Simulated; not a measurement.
**Li3Sb: optics inputs, tried as typed**

Aim: run 4 optics inputs for Li3Sb as typed, and read from each log whether it ends well.

Method: plane waves, PAW; the settings change from run to run, as each input shows.

**1. The structure to begin with**

It takes space group Fm-3m (No. 225, cubic). Conventional cell: a = 6.543 Å, b = 6.543 Å, c = 6.543 Å, α = 90.00°, β = 90.00°, γ = 90.00°. Around Li (site symmetry -43m) lie 4 Li at 2.83 Å and 4 Sb at 2.83 Å. Li (site symmetry m-3m) has 8 Li at 2.83 Å in its first shell of neighbours. Sb (site symmetry m-3m) has 8 Li at 2.83 Å in its first shell of neighbours.

As a file:

```cif
data_structure
_symmetry_space_group_name_H-M 'P 1'
_symmetry_Int_Tables_number 1
_cell_length_a 4.6265
_cell_length_b 4.6265
_cell_length_c 4.6265
_cell_angle_alpha 60.000
_cell_angle_beta 60.000
_cell_angle_gamma 60.000
_cell_volume 70.03
loop_
_atom_site_label
_atom_site_type_symbol
_atom_site_fract_x
_atom_site_fract_y
_atom_site_fract_z
_atom_site_occupancy
Li1 Li 0.25000 0.25000 0.25000 1
Li2 Li 0.75000 0.75000 0.75000 1
Li3 Li 0.50000 0.50000 0.50000 1
Sb1 Sb 0.00000 0.00000 0.00000 1
```

The cell was relaxed beforehand with r2SCAN; those runs aren't shown. No run includes spin-orbit coupling, which matters for Sb.

For scale, an earlier run with the standard settings (PBE, 6×6×6, gaussian width 0.1 eV, scissors 0 eV) gave ε∞ 11.11; tallest peak of ε₂: 52.6 at 3.25 eV.

**2. Run 1**

The input, input.yaml:

```yaml
crystal:
  lattice:
    - [0.0, 3.2714633346, 3.2714633346]
    - [3.2714633346, 0.0, 3.2714633346]
    - [3.2714633346, 3.2714633346, 0.0]
  atoms:
    - { symbol: Li, position: [0.25, 0.25, 0.25] }
    - { symbol: Li, position: [0.75, 0.75, 0.75] }
    - { symbol: Li, position: [0.5, 0.5, 0.5] }
    - { symbol: Sb, position: [0.0, 0.0, 0.0] }
kpoints:
  mp_grid: { grid: [6, 6, 6] }
hamiltonian:
  xc: lda
scf:
  occupations: { method: fixed }
output:
  optics:
    e_range: [0, 30]
    de: 40
    sigma: 0.03
    scissors: 0.6
    scheme: fermi_dirac
    bands: { spectra_wanted_up_to: 30 }
```

Launch:

```bash
> dft run input.yaml --threads 4 --pin off --max-ram 3686MiB --backend cpu --events-out ev --progress --plain --runs-dir out
```

Standard output (excerpt; [...] marks lines left out):

```text
Warning: RAYON_NUM_THREADS=4 ignored (pool sized by the plan → 4); use --threads N
[...]
Pseudopotentials: kind: paw
Pseudopotential: Li, paw, valence charge 3, recommended cutoff 420 eV (normal), Li.paw
Pseudopotential: Sb, paw, valence charge 15, recommended cutoff 420 eV (normal), Sb.paw
Functional definition: SPW92
[...]
Crystal: 4 atoms, lattice volume = 70.025 Å³
Basis set: ecut = 420 eV, 1363 PW (Γ)
Bands: 16, of which v1, the nominal top of the filled ones, is band 12 counted from 1 (11 counted from 0)
Symmetry: 48 space group operations
Space group: Fm-3m (ITA 225), of the structure as read, at distance tolerance 4.1e-5 Å
k-points: 16 of 216
[...]
SCF iter   1: F=—  HF=-6943.521497 eV  |F-HF|=—  |Δ(HF+E_count)|=         —  Δρ=6.59e-3  dr2=1.05e-2  ethr=1.77e-3  ⟨swp⟩=4.9  Hψ=1056  notcnv=0  defer=26
[...]
SCF iter   8: F=-6943.507303 eV  HF=-6943.507303 eV  |F-HF|=1.82e-12  |Δ(HF+E_count)|=  1.09e-11  Δρ=5.61e-8  dr2=3.57e-12  ethr=1.00e-12  ⟨swp⟩=4.4  Hψ=907  notcnv=0
[...]
NSCF: frozen V_eff on 16 k-points
[...]
NSCF: frozen V_eff on 1 k-points
NSCF: frozen V_eff on 1 k-points
[...]
SCF converged after 8 iterations
Free energy (F): -6943.507303 eV
[...]
E sigma→0 (E₀):  -6943.507303 eV
Fermi energy:    5.349417 eV
[...]
--- Band table (eV; the first three rows and the last of 16) ---
  k-point 0: bands = ["-40.6009", "-39.7313", "-39.7214", "-22.4214", "-22.4214", "-22.4214", "-22.4096", "-22.4096", "-3.9997", "5.3494", "5.3494", "5.3494", "7.6021", "8.3266", "8.3266", "8.3266"]
[...]
```

Run time: 8.3 s. Hardware: 4 threads of Arm Neoverse V2, shared host; peak memory 0.6 GiB.

From the head of optics.tsv:

```
# eps_inf(xx yy zz) = 9.668837 9.668837 9.668837
# eps_inf_bands = all
# eps_inf_summed_bands(xx yy zz) = 9.648522 9.648522 9.648522
# eps_inf_completed(xx yy zz) = 9.668837 9.668837 9.668837
# eps2_relative_error = 0.0061
# eps_inf_relative_error = 0.0037
# f_sum_n_eff(xx yy zz) = 19.034574 19.034574 19.034574 of n_electrons = 24.000000
# n_bands = 61
# n_bands_set_by = photon_energy
# valid_up_to_ev = 32.451498
# least_direct_gap_ev = 2.252709e0 at k(fractional) = 0.000000 0.000000 0.000000, k_point = 0, channel = 0, bands = 11 12 (counted from 0)
```

The dielectric function from optics.tsv (isotropic):

```
E (eV)  ε₂ xx  ε₁ xx
  0.00   0.00   9.65
```

What is wrong: No error, yet the numbers are spoiled by the input. The energy step is wider than the whole range. To mend it, take a step of about 0.05 eV.

**3. Run 2**

input.yaml: that of step 2 with these lines changed.

```diff
@@ -11,5 +11,5 @@
 kpoints:
-  mp_grid: { grid: [6, 6, 6] }
+  mp_grid: { grid: [4, 4, 4] }
 hamiltonian:
-  xc: lda
+  xc: r2scan
 scf:
@@ -18,7 +18,11 @@
   optics:
-    e_range: [0, 30]
-    de: 40
-    sigma: 0.03
-    scissors: 0.6
-    scheme: fermi_dirac
-    bands: { spectra_wanted_up_to: 30 }
+    e_range: [0, 20]
+    de: 0.05
+    sigma: 0.25
+    scissors: 2.5
+    scheme: gaussian
+    bands: scf
+  write_density: true
+  write_potential: true
+  elf: true
+  volumetric_format: npy
```

Launch:

```bash
> dft run input.yaml --threads 4 --pin off --max-ram 3686MiB --backend cpu --events-out ev --progress --plain --runs-dir out
```

Standard output:

```text
Warning: RAYON_NUM_THREADS=4 ignored (pool sized by the plan → 4); use --threads N
Engine: dft, aarch64-unknown-linux-gnu
[... 1 set-up line as earlier in the session ...]
Pseudopotential: Li, paw, valence charge 3, recommended cutoff 500 eV (meta_gga), Li.paw
Pseudopotential: Sb, paw, valence charge 15, recommended cutoff 500 eV (meta_gga), Sb.paw
Functional definition: r2SCAN
  parameter k0 = 0.174
  parameter k1 = 0.065
  parameter a1 = 4.9479
  exchange = r2scan_x(k0 = k0, k1 = k1, a1 = a1)
  correlation = r2scan_c
Crystal: 4 atoms, lattice volume = 70.025 Å³
Basis set: ecut = 500 eV, 1807 PW (Γ), exchange–correlation on 144×144×144 points (64 copies of the dense FFT grid, shifted against one another)
Bands: 16, of which v1, the nominal top of the filled ones, is band 12 counted from 1 (11 counted from 0)
[... 2 set-up lines as earlier in the session ...]
k-points: 8 of 64
Non-local potential: Li, projectors of the file, l = 0: 3, l = 1: 2, l = 2: 1
Non-local potential: Sb, projectors of the file, l = 0: 2, l = 1: 2, l = 2: 2, l = 3: 2
PAW form: soft (Blöchl's): semilocal exchange-correlation on the pseudo side does not see the compensation charge
PAW frozen core: Sb, regenerated for the run's functional (the file was generated under x = pbe(κ = 0.804, μ = 0.2195149727645171), c = pbe(β = 0.06672455060314922))
PAW one-centre angular grid: Li, 302 points (default); XC on 327 of its mesh's 2665 points in the sphere
PAW one-centre angular grid: Sb, 590 points (default); XC on 160 Gauss nodes
Initial density: superposition of atomic densities (neutral atoms: chi_scale 0, normalization atom), corrected by the library's trained network
Initial wavefunctions: pseudopotential atomic-orbital guess
Functional: x = r2scan, c = r2scan; τ floored in thin density (d = 2e-4 eV/Å³)
SCF iter   1: F=—  HF=-7117.324868 eV  |F-HF|=—  |Δ(HF+E_count)|=         —  Δρ=3.33e-3  dr2=3.37e-3  dr2_τ=3.93e-3  ethr=1.77e-3  ⟨swp⟩=5.0  Hψ=567  notcnv=0  defer=9
preconditioner: auto → none  [insulator: Δε(μ)=0.949 eV  Ē_g=8.003 eV  n_scr=14 (ndim 8)  ℏωp=12.6 eV  f_vac=0.000  ε∞_Penn≈3.5]
SCF iter   2: F=—  HF=-7117.399229 eV  |F-HF|=—  |Δ(HF+E_count)|=   7.44e-2  Δρ=1.64e-3  dr2=1.61e-3  dr2_τ=2.70e-5  ethr=1.40e-5  ⟨swp⟩=3.1  Hψ=332  notcnv=0  defer=13
SCF iter   3: F=—  HF=-7117.400849 eV  |F-HF|=—  |Δ(HF+E_count)|=   1.62e-3  Δρ=5.21e-4  dr2=7.22e-5  dr2_τ=1.31e-5  ethr=6.71e-6  ⟨swp⟩=3.4  Hψ=246  notcnv=0  defer=13
SCF iter   4: F=—  HF=-7117.400881 eV  |F-HF|=—  |Δ(HF+E_count)|=   3.18e-5  Δρ=1.32e-4  dr2=9.39e-6  dr2_τ=1.95e-7  ethr=3.01e-7  ⟨swp⟩=2.0  Hψ=168  notcnv=0  defer=13
SCF iter   5: F=—  HF=-7117.400886 eV  |F-HF|=—  |Δ(HF+E_count)|=   5.09e-6  Δρ=8.88e-6  dr2=2.72e-8  dr2_τ=1.21e-9  ethr=3.91e-8  ⟨swp⟩=3.0  Hψ=206  notcnv=0  defer=3
SCF iter   6: F=—  HF=-7117.400883 eV  |F-HF|=—  |Δ(HF+E_count)|=   3.11e-6  Δρ=2.75e-6  dr2=6.91e-9  dr2_τ=1.49e-10  ethr=1.13e-10  ⟨swp⟩=2.0  Hψ=200  notcnv=0
SCF iter   7: F=—  HF=-7117.400883 eV  |F-HF|=—  |Δ(HF+E_count)|=   1.46e-8  Δρ=5.05e-7  dr2=3.98e-10  dr2_τ=8.52e-12  ethr=2.88e-11  ⟨swp⟩=2.0  Hψ=160  notcnv=0
SCF iter   8: F=-7117.400883 eV  HF=-7117.400883 eV  |F-HF|=1.36e-11  |Δ(HF+E_count)|=  8.19e-12  Δρ=6.78e-8  dr2=2.19e-12  dr2_τ=8.12e-14  ethr=1.00e-12  ⟨swp⟩=3.6  Hψ=517  notcnv=0
SCF 1 converged in 8 iterations: F = -7117.400883 eV  dr2 = 2.19e-12
Optics k sum: 0 of 8 k-points
[...]
NSCF: frozen V_eff on 1 k-points
SCF converged after 8 iterations
Free energy (F): -7117.400883 eV
Harris-Foulkes:  -7117.400883 eV  (|F-HF|=1.36e-11)
Internal energy: -7117.400883 eV  (E = F + TS)
E sigma→0 (E₀):  -7117.400883 eV
Fermi energy:    5.472705 eV
--- Per-component energies (eV) ---
  E_band       = -470.737055
  E_kinetic    = 274.088705
  E_local      = -2160.130969  (includes V_loc(G=0)·N_el)
  E_nonlocal   = 264.598079
  E_hartree    = 924.300963
  E_xc         = -159.580974
  E_vxc        = -148.550450  (∫ρ·V_xc dr)
  E_paw        = -4669.682924  (= ΣΔE_a)
  E_vpaw       = -558.883116  (= ΣTr[D̂ρ^β])
  E_aug_tail   = -0.000305  (compensation charges beyond the density's cutoff)
  E_vtau       = 9.539069  (kinetic-family band-sum trace: ∫τ·v_τ [+ j·A + Jᵃ·Aᵃ] dr)
  E_ewald      = -1591.499495
  E_core_change = 0.506037  (= ΣΔE_core)
  E_smearing   = -0.000000  (= −TS)
  E_closure    = 0.000000  (closes the sum)
  Σ components = -7117.400883   (vs F -7117.400883, Δ=0.00e0)
--- Band table (eV; the first three rows and the last of 8) ---
  k-point 0: bands = ["-43.1201", "-42.1022", "-42.0931", "-22.9714", "-22.9714", "-22.9714", "-22.9587", "-22.9587", "-4.1927", "5.4727", "5.4727", "5.4727", "8.4871", "8.8834", "8.8834", "8.8834"]
  k-point 1: bands = ["-43.1199", "-42.1009", "-42.0945", "-22.9705", "-22.9705", "-22.9705", "-22.9586", "-22.9586", "-3.8649", "3.0373", "5.0690", "5.0690", "8.5047", "8.9164", "8.9164", "10.9340"]
  k-point 2: bands = ["-43.1198", "-42.0978", "-42.0976", "-22.9698", "-22.9698", "-22.9696", "-22.9584", "-22.9584", "-3.4378", "1.5243", "4.8060", "4.8060", "8.1324", "8.1324", "8.3864", "12.0960"]
  k-point 7: bands = ["-43.1197", "-42.0977", "-42.0977", "-22.9695", "-22.9695", "-22.9680", "-22.9591", "-22.9579", "-3.1323", "2.5390", "2.5390", "2.9421", "8.9244", "9.2736", "11.0498", "11.0498"]
```

Wall time 3.3 s (4 threads of Arm Neoverse V2, shared host); peak memory 0.56 GiB.

From the head of optics.tsv:

```
# eps_inf(xx yy zz) = 5.844076 5.844076 5.844076
# eps_inf_bands = summed_by_request
# eps_inf_summed_bands(xx yy zz) = 5.844076 5.844076 5.844076
# eps2_relative_error = 0.0103
# eps_inf_relative_error = 0.0037
# f_sum_n_eff(xx yy zz) = 7.834781 7.834781 7.834781 of n_electrons = 24.000000
# n_bands = 16
# valid_up_to_ev = 5.160661
# least_direct_gap_ev = 3.014359e0 at k(fractional) = 0.000000 0.000000 0.000000, k_point = 0, channel = 0, bands = 11 12 (counted from 0)
```

The dielectric function from optics.tsv (isotropic), one row in 2, cut at 5.2 eV, above which the bands summed leave lines out:

```csv
E (eV),ε₂ xx,ε₁ xx
3.95,0.00,8.69
4.05,0.00,8.94
4.15,0.00,9.22
4.25,0.00,9.52
4.35,0.00,9.86
4.45,0.00,10.24
4.55,0.00,10.67
4.65,0.00,11.16
4.75,0.00,11.72
4.85,0.00,12.38
4.95,0.00,13.16
5.05,0.00,14.10
5.15,0.02,15.28
```

**4. Run 3**

The input, input.yaml:

```yaml
crystal:
  lattice:
    - [0.0, 3.2714633346, 3.2714633346]
    - [3.2714633346, 0.0, 3.2714633346]
    - [3.2714633346, 3.2714633346, 0.0]
  atoms:
    - { symbol: Li, position: [0.25, 0.25, 0.25] }
    - { symbol: Li, position: [0.75, 0.75, 0.75] }
    - { symbol: Li, position: [0.5, 0.5, 0.5] }
    - { symbol: Sb, position: [0.0, 0.0, 0.0] }
kpoints:
  mp_grid: { grid: [6, 6, 6] }
hamiltonian:
  xc: pbe
scf:
  occupations: { method: fixed }
output:
  optics:
    e_range: [0, 15]
    de: 0.1
    sigma: 0.15
    scissors: 0.6
    scheme: fermi_dirac
    bands: auto
```

Launch:

```bash
> dft run input.yaml --threads 4 --pin off --max-ram 3686MiB --backend cpu --events-out ev --progress --plain --runs-dir out
```

Standard output:

```text
Warning: RAYON_NUM_THREADS=4 ignored (pool sized by the plan → 4); use --threads N
[... 4 set-up lines as earlier in the session ...]
Functional definition: PBE
  parameter kappa = 0.804
  parameter beta = 0.06672455060314922
  exchange = pbe_x(kappa = kappa, mu = beta*pi^2/3)
  correlation = pbe_c(beta = beta)
Crystal: 4 atoms, lattice volume = 70.025 Å³
Basis set: ecut = 420 eV, 1363 PW (Γ)
Bands: 16, of which v1, the nominal top of the filled ones, is band 12 counted from 1 (11 counted from 0)
[... 2 set-up lines as earlier in the session ...]
k-points: 16 of 216
[... 3 set-up lines as earlier in the session ...]
PAW one-centre angular grid: Li, 110 points (default); XC on 64 Gauss nodes
PAW one-centre angular grid: Sb, 590 points (default); XC on 64 Gauss nodes
[... 2 set-up lines as earlier in the session ...]
Functional: x = pbe(κ = 0.804, μ = 0.2195149727645171), c = pbe(β = 0.06672455060314922)
SCF iter   1: F=—  HF=-7101.121396 eV  |F-HF|=—  |Δ(HF+E_count)|=         —  Δρ=2.52e-3  dr2=1.04e-2  ethr=1.77e-3  ⟨swp⟩=4.9  Hψ=1093  notcnv=0  defer=26
preconditioner: auto → none  [insulator: Δε(μ)=0.661 eV  Ē_g=7.417 eV  n_scr=14 (ndim 8)  ℏωp=12.6 eV  f_vac=0.000  ε∞_Penn≈3.9]
SCF iter   2: F=—  HF=-7101.116841 eV  |F-HF|=—  |Δ(HF+E_count)|=   4.56e-3  Δρ=7.72e-4  dr2=4.96e-4  ethr=4.35e-5  ⟨swp⟩=2.3  Hψ=476  notcnv=0  defer=28
SCF iter   3: F=—  HF=-7101.116879 eV  |F-HF|=—  |Δ(HF+E_count)|=   3.79e-5  Δρ=2.65e-4  dr2=2.84e-5  ethr=2.07e-6  ⟨swp⟩=2.0  Hψ=351  notcnv=0  defer=28
SCF iter   4: F=—  HF=-7101.116902 eV  |F-HF|=—  |Δ(HF+E_count)|=   2.25e-5  Δρ=1.02e-4  dr2=1.33e-5  ethr=1.18e-7  ⟨swp⟩=2.0  Hψ=400  notcnv=0  defer=7
SCF iter   5: F=—  HF=-7101.116896 eV  |F-HF|=—  |Δ(HF+E_count)|=   5.55e-6  Δρ=6.23e-5  dr2=5.00e-6  ethr=5.53e-8  ⟨swp⟩=1.4  Hψ=319  notcnv=0
SCF iter   6: F=—  HF=-7101.116896 eV  |F-HF|=—  |Δ(HF+E_count)|=   3.60e-7  Δρ=1.15e-5  dr2=2.05e-7  ethr=2.08e-8  ⟨swp⟩=2.0  Hψ=400  notcnv=0
SCF iter   7: F=—  HF=-7101.116893 eV  |F-HF|=—  |Δ(HF+E_count)|=   2.86e-6  Δρ=2.25e-6  dr2=7.03e-9  ethr=8.52e-10  ⟨swp⟩=3.0  Hψ=402  notcnv=0
SCF iter   8: F=—  HF=-7101.116893 eV  |F-HF|=—  |Δ(HF+E_count)|=   2.53e-9  Δρ=1.59e-7  dr2=2.46e-11  ethr=2.93e-11  ⟨swp⟩=2.0  Hψ=398  notcnv=0
SCF iter   9: F=-7101.116893 eV  HF=-7101.116893 eV  |F-HF|=0.00e0  |Δ(HF+E_count)|=  1.00e-11  Δρ=2.25e-8  dr2=4.70e-13  ethr=1.00e-12  ⟨swp⟩=4.2  Hψ=894  notcnv=0
SCF 1 converged in 9 iterations: F = -7101.116893 eV  dr2 = 4.70e-13
NSCF: frozen V_eff on 16 k-points
Optics k sum: 0 of 16 k-points
[...]
NSCF: frozen V_eff on 1 k-points
NSCF: frozen V_eff on 1 k-points
output.optics: what the bands over the 61 summed would add to eps1, eps2 and the energy-loss function is held between a lower and an upper bound (5 Lanczos steps). eps1, eps2 and their loss function (loss_summed_bands) are given on every row as the summed bands alone make them. Along an axis, on a row where the two bounds hold the loss function to about 1 % of the greater of itself and 0.5 % of |1/eps|, its cell (loss_completed) is given, with the completed eps1 and eps2 that it is formed of (a cell that is left empty reads nan in the table and null in the record). The two bounds hold it so along every axis on all 151 rows up to 15.000 eV. The run works to bound the rows up to 28.260 eV and no higher ones: a peak of the loss function over that energy may be left empty with no warning. To have the run work for it, set output.optics.bands.spectra_wanted_up_to to a higher energy. perfect_screening_sum, loss_f_sum_n_eff and, beside carriers, perfect_screening_limit are those of loss_summed_bands: over the bounded function the two sums would run over rows that are not all bounded, and lack what the bands left out lay past the top of the energy grid. Bounded is said of the bands left out alone, which are those that the basis at basis.ecutwfc holds: it says nothing of that cutoff, of the k-point mesh, of what the sum inside its cells errs by (eps2_relative_error), of the factors of all_electron_strengths, nor of how far the SCF is converged. The bands left out are taken at the k-points, and what their mean over the points' cells stands off that by is in neither bound: the run's estimate of it, which the test of a row counts in, is 0.08 % of |eps| at the most among the values given; where the mean stood off by over 0.5 % the points' spread read 0.1 to 3 times that
SCF converged after 9 iterations
Free energy (F): -7101.116893 eV
Harris-Foulkes:  -7101.116893 eV  (|F-HF|=0.00e0)
Internal energy: -7101.116893 eV  (E = F + TS)
E sigma→0 (E₀):  -7101.116893 eV
Fermi energy:    5.579552 eV
--- Per-component energies (eV) ---
  E_band       = -452.268872
  E_kinetic    = 274.298817
  E_local      = -2156.720687  (includes V_loc(G=0)·N_el)
  E_nonlocal   = 263.921587
  E_hartree    = 920.852589
  E_xc         = -171.433275
  E_vxc        = -138.969154  (∫ρ·V_xc dr)
  E_paw        = -4640.536466  (= ΣΔE_a)
  E_vpaw       = -536.504614  (= ΣTr[D̂ρ^β])
  E_aug_tail   = 0.000037  (compensation charges beyond the density's cutoff)
  E_ewald      = -1591.499495
  E_smearing   = -0.000000  (= −TS)
  E_closure    = -0.000000  (closes the sum)
  Σ components = -7101.116893   (vs F -7101.116893, Δ=0.00e0)
--- Band table (eV; the first three rows and the last of 16) ---
  k-point 0: bands = ["-41.3414", "-40.4670", "-40.4582", "-22.2964", "-22.2964", "-22.2964", "-22.2847", "-22.2847", "-3.7290", "5.5796", "5.5796", "5.5796", "7.8874", "8.5642", "8.5642", "8.5642"]
  k-point 1: bands = ["-41.3414", "-40.4664", "-40.4588", "-22.2961", "-22.2961", "-22.2960", "-22.2847", "-22.2847", "-3.5876", "4.0959", "5.3522", "5.3522", "8.0862", "8.8461", "8.8461", "9.9292"]
  k-point 2: bands = ["-41.3412", "-40.4649", "-40.4605", "-22.2954", "-22.2954", "-22.2953", "-22.2846", "-22.2846", "-3.2523", "2.4289", "5.0449", "5.0449", "7.9743", "8.1693", "8.1693", "11.0996"]
  k-point 15: bands = ["-41.3409", "-40.4635", "-40.4620", "-22.2955", "-22.2942", "-22.2936", "-22.2852", "-22.2839", "-2.7709", "2.4610", "3.0382", "3.1527", "7.4800", "9.5815", "10.1845", "11.8881"]
```

Run time: 5.5 s. Hardware: 4 threads of Arm Neoverse V2, shared host; peak memory 0.63 GiB.

From the head of optics.tsv:

```
# eps_inf(xx yy zz) = 9.691055 9.691055 9.691055
# eps_inf_bands = all
# eps_inf_summed_bands(xx yy zz) = 9.670561 9.670561 9.670561
# eps_inf_completed(xx yy zz) = 9.691055 9.691055 9.691055
# eps2_relative_error = 0.0039
# eps_inf_relative_error = 0.0037
# f_sum_n_eff(xx yy zz) = 18.888134 18.888134 18.888134 of n_electrons = 24.000000
# n_bands = 61
# n_bands_set_by = photon_energy
# valid_up_to_ev = 31.287892
# least_direct_gap_ev = 2.307804e0 at k(fractional) = 0.000000 0.000000 0.000000, k_point = 0, channel = 0, bands = 11 12 (counted from 0)
```

The dielectric function from optics.tsv (isotropic), one row in 9 (narrow peaks fall between the rows):

```csv
E (eV),ε₂ xx,ε₁ xx
2.10,0.01,13.11
3.00,3.66,24.27
3.90,38.07,3.04
4.80,10.81,-9.54
5.70,5.88,-5.51
6.60,3.27,-4.63
7.50,1.76,-3.21
8.40,1.10,-2.16
9.30,0.74,-1.45
10.20,0.56,-0.93
11.10,0.45,-0.58
12.00,0.39,-0.27
12.90,0.45,-0.15
13.80,0.35,-0.07
14.70,0.27,0.04
```

Tallest peaks of ε₂: 38.6 at 3.80 eV.

(Part 1 of 2 ends here.)
